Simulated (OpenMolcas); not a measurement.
# Au⁶⁺ among point charges: CASSCF and CASPT2 levels and susceptibility

Aim: the splitting of the states of Au⁶⁺ in the field of 6 point charges, its lowest levels with spin-orbit coupling and its magnetic susceptibility.

Method: state-averaged CASSCF and CASPT2, spin-orbit coupling by RASSI with atomic mean-field integrals. Code: OpenMolcas 26.06.

### 1 Starting point

```
Species                           : Au⁶⁺ (gold, Z = 79, 73 electrons)
Basis                             : ANO-RCC-VDZP [7s6p4d2f], 59 functions
Scalar Hamiltonian                : DKH2, point nucleus
Inactive shells                   : 1s 2s 2p 3s 3p 3d 4s 4p 4d 4f 5s 5p
Active space                      : 5 electrons in 5 orbitals (5d)
Some configurations of this space : 5d⁵
Orbitals                          : optimised for each spin and parity, averaged over all roots
```

Outer shells as boxes (Hund's rule):

5d5
```
5d [↑ ][↑ ][↑ ][↑ ][↑ ]
```

The ion sits among 6 point charges of -1.7 e arranged as a tetragonal octahedron (D4h), 2.16 Å from the ion, with the axial distance 1.858 Å.

The work runs as a chain of OpenMolcas steps in one folder; each step below is one input file. Labels, J, g values, rates, χT and fits are worked out afterwards by a script from the matrices that RASSI stores. The input lists half of the charges; inversion (Group=XYZ) makes the rest.

### 2 GATEWAY and SEWARD: basis and integrals

a.inp reads:

```
&GATEWAY
Coord
1

Au 0.0 0.0 0.0
Basis=ANO-RCC-VDZP
Group=XYZ
NoMove
AngMom=0.0 0.0 0.0
AMFI
XField
3 Angstrom 0
2.160000 0.000000 0.000000 -1.700000
0.000000 2.160000 0.000000 -1.700000
0.000000 0.000000 1.857600 -1.700000
&SEWARD
```

Standard output:

```text
Basis set label: AU.ANO-RCC...7S6P4D2F.

      Electronic valence basis set:
      ------------------
      Associated Effective Charge  79.000000 au
      Associated Actual Charge     79.000000 au
      Nuclear Model: Point charge

      Shell  nPrim  nBasis  Cartesian Spherical Contaminant
         s      24       7        X
         p      21       6        X
         d      15       4                 X
         f      11       2                 X
                  Relativistic Douglas-Kroll-Hess integrals:
                    - DKH order of Hamiltonian: 2
                    - DKH order of Properties : 0
                  Atomic mean-field integrals
```

### 3 Reference wave functions, sextets of even parity, 1 root

a.inp reads:

```
&RASSCF
FileOrb=start.orb
Symmetry=1
Spin=6
nActEl=5 0 0
Inactive=15 19
Ras2=5 0
CIRoot=1 1 1
SDav=1
CIMx=300
Iter=120 100
PrWF=0.3
OrbListing=Nothing
MaxOrb=0
>>> COPY $Project.JobIph JOB001
```

start.orb holds the contracted functions of the basis, ordered by shell, or the orbitals of the step before.

Standard output:

```text
Wave function specifications:
      -----------------------------

      Number of closed shell electrons          68
      Number of electrons in active shells       5
      Max number of holes in RAS1 space          0
      Max nr of electrons in RAS3 space          0
      Number of inactive orbitals               34
      Number of active orbitals                  5
      Number of secondary orbitals              20
      Spin quantum number                      2.5
      State symmetry                             1
Orbital specifications:
      -----------------------

      Symmetry species                           1   2
                                                ag  au
      Frozen orbitals                            0   0
      Inactive orbitals                         15  19
      Active orbitals                            5   0
      RAS1 orbitals                              0   0
      RAS2 orbitals                              5   0
      RAS3 orbitals                              0   0
      Secondary orbitals                         7  13
      Deleted orbitals                           0   0
      Number of basis functions                 27  32
      Number of CSFs                             1
      Number of root(s) required                 1
      Iter CI   SX   CI       RASSCF       Energy    max ROT     max BLB   max BLB  Level Ln srch  Step   QN
          iter iter root      energy       change     param      element    value   shift minimum  type update
 Nr of preliminary CI iterations:   1
      Total energies have been shifted. Add               -18000.00 au
        1   1    7    1  -999.75969345    0.00E+00   2.40E-01*  18  25 1  6.90E-01*  0.00   0.00    SX    NO
        2   1    6    1 -1000.72389096   -9.64E-01*  3.83E-02   16  32 2 -1.28E-01*  0.00   0.00    SX    NO
        3   1    6    1 -1000.75221274   -2.83E-02*  1.20E-03    8  24 2  1.25E-02*  0.00   0.00    SX    NO
        4   1    5    1 -1000.75229717   -8.44E-05*  2.36E-04   17  23 2  1.77E-03*  0.00   0.00    SX    NO
        5   1    4    1 -1000.75229931   -2.14E-06*  8.57E-05   10  26 2  3.80E-04*  0.00   0.80    QN   YES
        6   1    3    1 -1000.75229950   -1.87E-07*  1.86E-06   17  20 2 -1.38E-05   0.00   1.01    QN   YES
        7   1    2    1 -1000.75229950   -2.51E-10  -2.13E-07   17  20 2 -1.51E-06   0.00   1.04    QN   YES
      Convergence after  7 iterations
        8   1    2    1 -1000.75229950    4.00E-11  -2.13E-07   19  25 2 -6.46E-08   0.00   1.04    QN   YES
      Natural orbitals and occupation numbers for root  1
      sym 1:   1.000000   1.000000   1.000000   1.000000   1.000000
::    RASSCF root number  1 Total energy: -19000.75229950
```

### 4 CASSCF: quartets of even parity, 24 roots

a.inp reads:

```
&RASSCF
FileOrb=start.orb
Symmetry=1
Spin=4
nActEl=5 0 0
Inactive=15 19
Ras2=5 0
CIRoot=24 24 1
SDav=24
CIMx=300
Iter=120 100
PrWF=0.3
OrbListing=Nothing
MaxOrb=0
>>> COPY $Project.JobIph JOB002
```

Standard output, cut to the lines that bear on the results:

```text
[...]
      Number of active orbitals                  5
[...]
      Spin quantum number                      1.5
[...]
      Active orbitals                            5   0
[...]
      Number of CSFs                            24
      Number of root(s) required                24
[...]
      Convergence after  7 iterations
[...]
      Natural orbitals and occupation numbers for root  1
      sym 1:   0.980079   1.019742   1.000606   1.835326   0.164247
      Natural orbitals and occupation numbers for root  2
      sym 1:   0.980079   1.835326   0.164247   1.019742   1.000606
      Natural orbitals and occupation numbers for root  3
      sym 1:   1.569283   1.000000   0.430717   1.000000   1.000000
::    RASSCF root number  1 Total energy: -19000.62094925
::    RASSCF root number  2 Total energy: -19000.62094925
::    RASSCF root number  3 Total energy: -19000.61903554
[...]
::    RASSCF root number 21 Total energy: -19000.50525206
::    RASSCF root number 22 Total energy: -19000.50525206
::    RASSCF root number 23 Total energy: -19000.49654735
::    RASSCF root number 24 Total energy: -19000.48628086
```

### 5 CASSCF: doublets of even parity, 75 roots

a.inp reads:

```
&RASSCF
FileOrb=start.orb
Symmetry=1
Spin=2
nActEl=5 0 0
Inactive=15 19
Ras2=5 0
CIRoot=75 75 1
SDav=75
CIMx=300
Iter=120 100
PrWF=0.3
OrbListing=Nothing
MaxOrb=0
>>> COPY $Project.JobIph JOB003
```

Standard output, cut to the lines that bear on the results:

```text
[...]
      Number of active orbitals                  5
[...]
      Spin quantum number                      0.5
[...]
      Active orbitals                            5   0
[...]
      Number of CSFs                            75
      Number of root(s) required                75
[...]
      Convergence after  6 iterations
[...]
      Natural orbitals and occupation numbers for root  1
      sym 1:   1.566898   0.186159   1.159033   1.652705   0.435204
      Natural orbitals and occupation numbers for root  2
      sym 1:   1.652705   0.186159   1.566898   1.159033   0.435204
      Natural orbitals and occupation numbers for root  3
      sym 1:   1.472142   0.278797   1.180148   1.472142   0.596771
::    RASSCF root number  1 Total energy: -19000.56099685
::    RASSCF root number  2 Total energy: -19000.56099685
::    RASSCF root number  3 Total energy: -19000.55555970
[...]
::    RASSCF root number 27 Total energy: -19000.50330863
::    RASSCF root number 28 Total energy: -19000.50114967
::    RASSCF root number 29 Total energy: -19000.50114967
::    RASSCF root number 30 Total energy: -19000.49576736
```

### 6 State interaction with spin-orbit coupling

a.inp reads:

```
&RASSI
NrOfJobIphs=3 1 24 75
1
1 2 3 4 5 6 7 8 9 10 11 12 13 14 15 16 17 18 19 20 21 22 23 24
1 2 3 4 5 6 7 8 9 10 11 12 13 14 15 16 17 18 19 20 21 22 23 24 25 26 27
28 29 30 31 32 33 34 35 36 37 38 39 40 41 42 43 44 45 46 47 48 49 50 51
52 53 54 55 56 57 58 59 60 61 62 63 64 65 66 67 68 69 70 71 72 73 74 75
IphNames
JOB001
JOB002
JOB003
EJob
SpinOrbit
DIPRint=1.0
SOCoupling=1000.0
Subsets=2
Property=9
'ANGMOM' 1 'ANGMOM' 2 'ANGMOM' 3 'MLTPL  1' 1 'MLTPL  1' 2 'MLTPL  1' 3
'AMFI' 1 'AMFI' 2 'AMFI' 3
SOProperty=3
'ANGMOM' 1 'ANGMOM' 2 'ANGMOM' 3
```

Standard output, cut to the lines that bear on the results:

```text
SPIN-FREE ENERGIES:
  (Shifted by EMIN (a.u.) =     -19000.7522994979)
 SF State       Relative EMIN(au)   Rel lowest level(eV)    D:o, cm**(-1)      L_eff
     1             0.0000000000        0.0000000000              0.0000         0.0
     2             0.1313502472        3.5742223092          28828.0471         3.5
     3             0.1313502472        3.5742223092          28828.0471         3.5
     4             0.1332639599        3.6262970865          29248.0585         3.7
     5             0.1402245607        3.8157046816          30775.7338         3.7
     6             0.1406644956        3.8276759220          30872.2883         3.9
     7             0.1438312396        3.9138474148          31567.3083         4.0
     8             0.1438312396        3.9138474148          31567.3083         4.0
     9             0.1459866947        3.9725003375          32040.3760         4.0
    10             0.1465528413        3.9879059701          32164.6308         4.0
[...]
Eigenvalues of complex Hamiltonian:
   -----------------------------------
  (Shifted by EMIN (a.u.) =     -19000.7522994979)
 SO State       Relative EMIN(au)   Rel lowest level(eV)    D:o, cm**(-1)     J-value
     1            -0.0362888708        0.0000000000              0.0000         1.2
     2            -0.0362888708        0.0000000000              0.0000         1.2
     3            -0.0349879929        0.0353986909            285.5097         2.1
     4            -0.0349879929        0.0353986909            285.5097         2.1
     5            -0.0333227150        0.0807132123            650.9960         2.5
     6            -0.0333227150        0.0807132123            650.9960         2.5
     7             0.0517822813        2.3965381356          19329.3836         1.7
     8             0.0517822813        2.3965381356          19329.3836         1.7
     9             0.0593263027        2.6018214181          20985.1050         2.0
    10             0.0593263027        2.6018214181          20985.1050         2.0
    11             0.0764131638        3.0667785944          24735.2375         2.4
[...]
```

These steps: 26 s of run time, 1 thread, shared host.

States without spin-orbit coupling:

| state | degeneracy | E (cm-1) | free-ion L (%) |
| --- | --- | --- | --- |
| 6A1 | 1 | 0 | S (100) |
| 4E | 2 | 28828 | G (73) |
| 4B2 | 1 | 29248 | G (79) |
| 4A2 | 1 | 30776 | G (84) |
| 4B1 | 1 | 30872 | G (92) |
| 4E | 2 | 31567 | G (96) |
| 4A1 | 1 | 32040 | G (100) |
| 4A1 | 1 | 32165 | G (100) |
| 4B2 | 1 | 36666 | D (78) |
| 4E | 2 | 36707 | D (51) |
| 4B1 | 1 | 37578 | D (88) |
| 4A2 | 1 | 38939 | P (84) |
| 4A1 | 1 | 39602 | D (100) |
| 2E | 2 | 41986 | I (68) |
| 4E | 2 | 42525 | P (46) |
| 2B2 | 1 | 43179 | I (76) |
| 2B1 | 1 | 43921 | I (83) |
| 2E | 2 | 44001 | I (79) |
| 2A2 | 1 | 44417 | I (86) |
| 2E | 2 | 44452 | I (86) |
| 2A1 | 1 | 44587 | I (85) |
| 2B2 | 1 | 45572 | I (93) |
| 2A1 | 1 | 45667 | I (98) |
| 2B1 | 1 | 45750 | I (97) |

With spin-orbit coupling:

```json
{"E (cm-1)": "0.0", "Degeneracy": "2", "Label": "E3/2", "2S+1": "6", "g": "1.31 1.31 9.04"}
{"E (cm-1)": "285.5", "Degeneracy": "2", "Label": "E3/2", "2S+1": "6", "g": "1.33 1.33 5.29"}
{"E (cm-1)": "651.0", "Degeneracy": "2", "Label": "E1/2", "2S+1": "6", "g": "1.92 5.73 5.73"}
{"E (cm-1)": "19329", "Degeneracy": "2", "Label": "E3/2", "2S+1": "4", "g": "2.12 2.12 2.68"}
{"E (cm-1)": "20985", "Degeneracy": "2", "Label": "E3/2", "2S+1": "4", "g": "0.65 2.38 2.38"}
{"E (cm-1)": "24735", "Degeneracy": "2", "Label": "E1/2", "2S+1": "4", "g": "1.37 2.73 2.73"}
{"E (cm-1)": "27300", "Degeneracy": "2", "Label": "E1/2", "2S+1": "4", "g": "0.01 0.01 8.84"}
{"E (cm-1)": "28554", "Degeneracy": "2", "Label": "E3/2", "2S+1": "4", "g": "0.35 0.35 2.74"}
{"E (cm-1)": "29690", "Degeneracy": "2", "Label": "E1/2", "2S+1": "4", "g": "0.53 3.47 3.47"}
{"E (cm-1)": "29929", "Degeneracy": "2", "Label": "E3/2", "2S+1": "4", "g": "0.37 0.37 5.57"}
{"E (cm-1)": "30933", "Degeneracy": "2", "Label": "E3/2", "2S+1": "4", "g": "1.22 1.22 1.91"}
{"E (cm-1)": "31509", "Degeneracy": "2", "Label": "E1/2", "2S+1": "4", "g": "0.94 0.94 10.54"}
{"E (cm-1)": "31831", "Degeneracy": "2", "Label": "E3/2", "2S+1": "4", "g": "0.77 0.77 5.02"}
{"E (cm-1)": "31839", "Degeneracy": "2", "Label": "E1/2", "2S+1": "4", "g": "1.08 3.96 3.96"}
{"E (cm-1)": "32100", "Degeneracy": "2", "Label": "E1/2", "2S+1": "4", "g": "1.19 1.19 6.37"}
{"E (cm-1)": "32349", "Degeneracy": "2", "Label": "E3/2", "2S+1": "4", "g": "0.29 0.29 5.68"}
{"E (cm-1)": "33245", "Degeneracy": "2", "Label": "E3/2", "2S+1": "4", "g": "2.95 3.21 3.21"}
{"E (cm-1)": "33322", "Degeneracy": "2", "Label": "E1/2", "2S+1": "4", "g": "0.97 3.06 3.06"}
{"E (cm-1)": "33924", "Degeneracy": "2", "Label": "E3/2", "2S+1": "4", "g": "2.20 2.20 3.58"}
{"E (cm-1)": "34327", "Degeneracy": "2", "Label": "E1/2", "2S+1": "4", "g": "1.08 1.56 1.56"}
{"E (cm-1)": "35025", "Degeneracy": "2", "Label": "E3/2", "2S+1": "4", "g": "0.15 3.76 3.76"}
{"E (cm-1)": "35032", "Degeneracy": "2", "Label": "E1/2", "2S+1": "4", "g": "2.65 2.65 5.92"}
{"E (cm-1)": "35690", "Degeneracy": "2", "Label": "E1/2", "2S+1": "4", "g": "1.47 1.47 3.15"}
{"E (cm-1)": "35766", "Degeneracy": "2", "Label": "E3/2", "2S+1": "4", "g": "1.06 3.55 3.55"}
```

The table of states holds 24 of 76 computed; the rest, higher up, is left out. Principal g values are given for doublets only; a zero marks a field direction without first-order Zeeman splitting.

Powder χT (cm³ K/mol): 2.68 at 2 K, 2.69 at 5 K, 2.72 at 10 K, 2.78 at 20 K, 2.96 at 50 K, 3.22 at 100 K, 3.39 at 150 K, 3.51 at 200 K, 3.60 at 250 K, 3.66 at 300 K.

Orbitals of the lowest block (energies include the constant potential of the surroundings):

| shell | space | energy (hartree) | mean occupation | ⟨r²⟩ (bohr²) |
| --- | --- | --- | --- | --- |
| 1s | inactive | -2976.6282 | 2.000 | 0.000362 |
| 2s | inactive | -531.7490 | 2.000 | 0.00591 |
| 2p | inactive | -462.2630 | 6.000 | 0.00497 |
| 3s | inactive | -128.5329 | 2.000 | 0.0385 |
| 3p | inactive | -107.9032 | 6.000 | 0.0394 |
| 3d | inactive | -84.6897 | 10.000 | 0.0329 |
| 4s | inactive | -29.7425 | 2.000 | 0.187 |
| 4p | inactive | -22.8186 | 6.000 | 0.212 |
| 4d | inactive | -14.0986 | 10.000 | 0.242 |
| 4f | inactive | -4.4374 | 14.000 | 0.293 |
| 5s | inactive | -5.2185 | 2.000 | 0.974 |
| 5p | inactive | -3.1978 | 6.000 | 1.22 |
| 5d | RAS2 |  | 5.000 | 1.90 |

(Part 1 of 2 ends here.)

Time and hardware: of two timed runs behind this, the shorter needed 8.5 s of wall time and the longer 26 s, on one thread (processor not recorded).
